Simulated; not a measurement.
# ScPd: stress in a strained cell

Aim: deform ScPd (equal xx and yy strain of +2 %) and compute stress, forces and field gradients with LAPW, PAW and all-electron datasets made for the crystal.

Method: DFT PBEsol, scalar-relativistic.

## Step 1: The system as given

The structure is cubic, space group Pm-3m (No. 221). The conventional cell has a = 3.283 Å, b = 3.283 Å, c = 3.283 Å, α = 90.00°, β = 90.00°, γ = 90.00°. Sc (site symmetry m-3m) has 8 Pd at 2.84 Å as nearest neighbours. Around Pd (site symmetry m-3m) lie 8 Sc at 2.84 Å.

As a file:

```cif
data_structure
_symmetry_space_group_name_H-M 'Pm-3m'
_symmetry_Int_Tables_number 221
_cell_length_a 3.2830
_cell_length_b 3.2830
_cell_length_c 3.2830
_cell_angle_alpha 90.000
_cell_angle_beta 90.000
_cell_angle_gamma 90.000
_cell_volume 35.38
loop_
_atom_site_label
_atom_site_type_symbol
_atom_site_symmetry_multiplicity
_atom_site_Wyckoff_symbol
_atom_site_fract_x
_atom_site_fract_y
_atom_site_fract_z
_atom_site_occupancy
Sc1 Sc 1 b 0.50000 0.50000 0.50000 1
Pd1 Pd 1 a 0.00000 0.00000 0.00000 1
```

The file gives the conventional cell by its symmetry; the runs use the cell typed in the input.

Atoms are numbered in the order of the input: Sc1, Pd2.

## Step 2: After the deformation

Space group Pm-3m before, P4/mmm after.

## Step 3: All-electron LAPW

Input file input.yaml:

```yaml
crystal:
  lattice:
    - [3.34866, 0.0, 0.0]
    - [0.0, 3.34866, 0.0]
    - [0.0, 0.0, 3.283]
  atoms:
    - { symbol: Sc, position: [0.5, 0.5, 0.5] }
    - { symbol: Pd, position: [0.0, 0.0, 0.0] }
kpoints:
  mp_grid: { grid: [12, 12, 12] }
  band_path:
    path:
      - [0.0, 0.0, 0.0]
      - [0.0, 0.5, 0.0]
      - [0.5, 0.5, 0.0]
      - [0.0, 0.0, 0.0]
      - [0.0, 0.0, 0.5]
      - [0.0, 0.5, 0.5]
      - [0.5, 0.5, 0.5]
      - [0.0, 0.0, 0.5]
      - [0.0, 0.5, 0.0]
    npoints: 5
scf:
  occupations: { method: fermi_dirac, width: 0.05 }
hamiltonian:
  xc: pbesol
  pseudopotentials: { kind: all_electron, lapw: { basis_error: 0.00025 } }
output:
  forces: true
  stress: true
  eigenvalues: true
```

Run with:

```sh
> dft run input.yaml --threads 1 --pin off --max-ram 3072MiB --backend cpu --events-out ev --progress --plain --runs-dir out
```

Log (excerpt; [...] marks lines left out):

```text
LAPW: plane waves up to 8.287 Å⁻¹, error target 2.5e-4 eV per atom; small_component_spin mean_spin; Sc in spheres of 1.404 Å, 11 of its electrons in bands, Dirac shells []; Pd in spheres of 1.477 Å, 28 of its electrons in bands, Dirac shells []
[...]
Pseudopotentials: kind: all_electron
Pseudopotential: Sc, LAPW, valence charge 11, Koelling and Harmon's equation, gaussian nucleus
Pseudopotential: Pd, LAPW, valence charge 28, Koelling and Harmon's equation, gaussian nucleus
Functional definition: PBEsol
[...]
Crystal: 2 atoms, lattice volume = 36.814 Å³
Basis set: ecut = 261.6660492306995 eV, 365 PW (Γ), exchange–correlation at level 2
Bands: 24, of which v1, the nominal top of the filled ones, is band 20 counted from 1 (19 counted from 0)
Symmetry: 16 space group operations
Space group: P4/mmm (ITA 123), of the structure as read, at distance tolerance 3.3e-5 Å
k-points: 196 of 1728
[...]
SCF iter   1: F=—  HF=-158017.367004 eV  |F-HF|=—  |Δ(HF+E_count)|=         —  Δρ=1.17e-1  dr2=9.28e0  ethr=2.38e-2  ⟨swp⟩=2.0  Hψ=30771  notcnv=0
[...]
the basis was enlarged: its passes take 100.1 KiB over the memory plan, 1 of 1 planned eigensolver slots
[...]
SCF iter  12: F=-158013.377764 eV  HF=-158013.377764 eV  |F-HF|=6.89e-8  |Δ(HF+E_count)|=   1.51e-8  Δρ=7.13e-6  dr2=2.04e-8  ethr=8.94e-10  ⟨swp⟩=2.0  Hψ=14109  notcnv=0
[...]
NSCF: frozen V_eff on 41 k-points
SCF converged after 12 iterations
Free energy (F): -158013.377764 eV
[...]
E sigma→0 (E₀):  -158013.371646 eV
Entropy (-TS):   -0.012235 eV (-6.118 meV/atom)
Fermi energy:    15.498524 eV
[...]
--- Forces (eV/Å), atoms counted from 1 ---
  atom   1  Sc    -0.00000000     0.00000000     0.00000000
  atom   2  Pd    -0.00000000     0.00000000     0.00000000
[...]
--- Stress (GPa, compression-positive) ---
       -6.325601       0.000000       0.000000
        0.000000      -6.325601       0.000000
        0.000000       0.000000      -5.123768
  P = ⅓ Tr σ = -5.9250 GPa (-59.250 kbar)
--- Band table (eV; the first three rows and the last of 196) ---
  k-point 0: bands = ["-309.6482", "-309.6467", "-309.6455", "-309.6454", "-309.6454", "-69.2215", "-34.9568", "-34.9568", "-34.9507", "-34.2407", "-12.8563", "-12.8563", "-12.8434", "8.8713", "11.0277", "11.0381", "12.7106", "12.7902", "12.7902", "16.5622", "16.6861", "18.6199", [...]
[...]
```

Run time: 66 s. Hardware: 1 thread of Intel Xeon Platinum 8375C at 2.90GHz (Ice Lake), shared host; peak memory 0.81 GiB.

In short: pressure -5.92 GPa; no gap.

## Step 4: PAW on the default files

Input file input.yaml:

```yaml
crystal:
  lattice:
    - [3.34866, 0.0, 0.0]
    - [0.0, 3.34866, 0.0]
    - [0.0, 0.0, 3.283]
  atoms:
    - { symbol: Sc, position: [0.5, 0.5, 0.5] }
    - { symbol: Pd, position: [0.0, 0.0, 0.0] }
kpoints:
  mp_grid: { grid: [12, 12, 12] }
scf:
  occupations: { method: fermi_dirac, width: 0.05 }
hamiltonian:
  xc: pbesol
  pseudopotentials: { kind: paw }
output:
  forces: true
  stress: true
  eigenvalues: true
  efg: { contact_densities: true }
```

Run with:

```sh
> dft run input.yaml --threads 1 --pin off --max-ram 3072MiB --backend cpu --events-out ev --progress --plain --runs-dir out
```

Log (excerpt; [...] marks lines left out):

```text
Pd: output.efg is read without spin–orbit coupling, which moves field gradients at and beside such atoms by some per cent and up to a factor of two; PAW files take it under magnetization.noncollinear and magnetization.spin_orbit
[...]
Pseudopotentials: kind: paw
Pseudopotential: Sc, paw, valence charge 11, recommended cutoff 420 eV (normal)
Pseudopotential: Pd, paw, valence charge 18, recommended cutoff 420 eV (normal)
[... 1 set-up line as earlier in the session ...]
[...]
Crystal: 2 atoms, lattice volume = 36.814 Å³
Basis set: ecut = 420 eV, 739 PW (Γ), exchange–correlation on 48×48×48 points (8 copies of the dense FFT grid, shifted against one another)
Bands: 19, of which v1, the nominal top of the filled ones, is band 15 counted from 1 (14 counted from 0)
[... 2 set-up lines as earlier in the session ...]
k-points: 196 of 1728
[...]
  atom   1  Sc     0.00000000    -0.00000000     0.00000000
  atom   2  Pd     0.00000000     0.00000000     0.00000000
[...]
--- Stress (GPa, compression-positive) ---
       -6.319734       0.000000       0.000000
        0.000000      -6.319734       0.000000
        0.000000       0.000000      -5.118799
  P = ⅓ Tr σ = -5.9194 GPa (-59.194 kbar)
--- PAW observables at the nuclei: V_zz in 10²¹ V/m², potentials from the cell's mean, atoms counted from 1 ---
  atom   1  Sc V_zz =    +0.141447   η = 0.0000   by run symmetry: allowed
            electrostatic potential = -2373.716848 V   contact ρ = 48431.537794 e/Å³
  atom   2  Pd V_zz =    -0.173683   η = 0.0000   by run symmetry: allowed
            electrostatic potential = -7248.885818 V   contact ρ = 864381.450770 e/Å³
--- Band table (eV; the first three rows and the last of 196) ---
  k-point 0: bands = ["-70.1174", "-35.8485", "-35.8485", "-35.8421", "-35.1225", "-13.7401", "-13.7401", "-13.7271", "7.9883", "10.1466", "10.1571", "11.8275", "11.9071", "11.9071", "15.6785", "15.8025", "17.7371", "17.7495", "17.7495"]
[...]
```

Run time: 6.7 s. Hardware: 1 thread of Intel Xeon Platinum 8375C at 2.90GHz (Ice Lake), shared host; peak memory 0.48 GiB.

In short: pressure -5.92 GPa; no gap; Vzz Sc1 0.14 (η = 0.00), Pd2 -0.17 (η = 0.00) (10²¹ V/m²).

## Step 5: Datasets made for this crystal

Changes to input.yaml since step 4:

```diff
@@ -14,3 +14,3 @@
   xc: pbesol
-  pseudopotentials: { kind: paw }
+  pseudopotentials: { kind: all_electron, datasets: crystal }
 output:
```

Run with:

```sh
> dft run input.yaml --threads 1 --pin off --max-ram 3072MiB --backend cpu --events-out ev --progress --plain --runs-dir out
```

Log (excerpt; [...] marks lines left out):

```text
[...]
band count auto-derived: 21 (N_el = 29.0; filled up to band 15; 19 by the electrons, moments and atoms)
Pd: output.efg is read without spin–orbit coupling, which moves field gradients at and beside such atoms by some per cent and up to a factor of two; PAW files take it under magnetization.noncollinear and magnetization.spin_orbit
[...]
[... 1 set-up line as earlier in the session ...]
Pseudopotential: Sc, paw, valence charge 11, recommended cutoff 260 eV (normal), Koelling and Harmon's equation, gaussian nucleus
Pseudopotential: Pd, paw, valence charge 18, recommended cutoff 260 eV (normal), Koelling and Harmon's equation, gaussian nucleus
[... 1 set-up line as earlier in the session ...]
[...]
Crystal: 2 atoms, lattice volume = 36.814 Å³
Basis set: ecut = 260 eV, 365 PW (Γ), exchange–correlation on 36×36×36 points (8 copies of the dense FFT grid, shifted against one another)
[...]
  atom   1  Sc     0.00000000     0.00000000     0.00000000
  atom   2  Pd    -0.00000000     0.00000000     0.00000000
[...]
--- Stress (GPa, compression-positive) ---
       -6.323552       0.000000       0.000000
        0.000000      -6.323552       0.000000
        0.000000       0.000000      -5.122197
  P = ⅓ Tr σ = -5.9231 GPa (-59.231 kbar)
--- PAW observables at the nuclei: V_zz in 10²¹ V/m², potentials from the cell's mean, atoms counted from 1 ---
  atom   1  Sc V_zz =    +0.141131   η = 0.0000   by run symmetry: allowed
            electrostatic potential = -2372.281211 V   contact ρ = 48476.896571 e/Å³
  atom   2  Pd V_zz =    -0.167437   η = 0.0000   by run symmetry: allowed
            electrostatic potential = -7247.100202 V   contact ρ = 864383.605354 e/Å³
--- Band table (eV; the first three rows and the last of 196) ---
  k-point 0: bands = ["-69.2213", "-34.9567", "-34.9567", "-34.9505", "-34.2407", "-12.8563", "-12.8563", "-12.8434", "8.8713", "11.0278", "11.0382", "12.7107", "12.7902", "12.7902", "16.5622", "16.6861", "18.6198", "18.6322", "18.6322"]
[...]
```

Run time: 28 s. Hardware: 1 thread of Intel Xeon Platinum 8375C at 2.90GHz (Ice Lake), shared host; peak memory 0.7 GiB.

In short: pressure -5.92 GPa; no gap; Vzz Sc1 0.14 (η = 0.00), Pd2 -0.17 (η = 0.00) (10²¹ V/m²).

## Step 6: Side by side

Stress (GPa, compression positive):

```
          method     xx     yy     zz    yz    xz    xy
            LAPW  -6.33  -6.33  -5.12  0.00  0.00  0.00
             PAW  -6.32  -6.32  -5.12  0.00  0.00  0.00
crystal datasets  -6.32  -6.32  -5.12  0.00  0.00  0.00
```

| method | pressure (GPa) | Vzz Sc1 (10²¹ V/m²) | Vzz Pd2 (10²¹ V/m²) | SCF cycles, all passes |
| --- | --- | --- | --- | --- |
| LAPW | -5.92 | – | – | 12 |
| PAW | -5.92 | 0.14 | -0.17 | 6 |
| crystal datasets | -5.92 | 0.14 | -0.17 | 9 |

## Step 7: Summary of results

| quantity | value |
| --- | --- |
| pressure | LAPW -5.92, PAW -5.92, crystal datasets -5.92 GPa |
| largest shear or deviatoric stress (LAPW) | 0.80 GPa |

In words: The largest part of the stress beyond the pressure is 0.80 GPa in size, in the zz component; the atoms are carried along and not relaxed. No run of the undeformed cell stands beside it, so the pressure holds what the given cell had before the change. PAW: stress within 0.01 GPa of LAPW. Crystal datasets: stress within 0.01 GPa of LAPW.
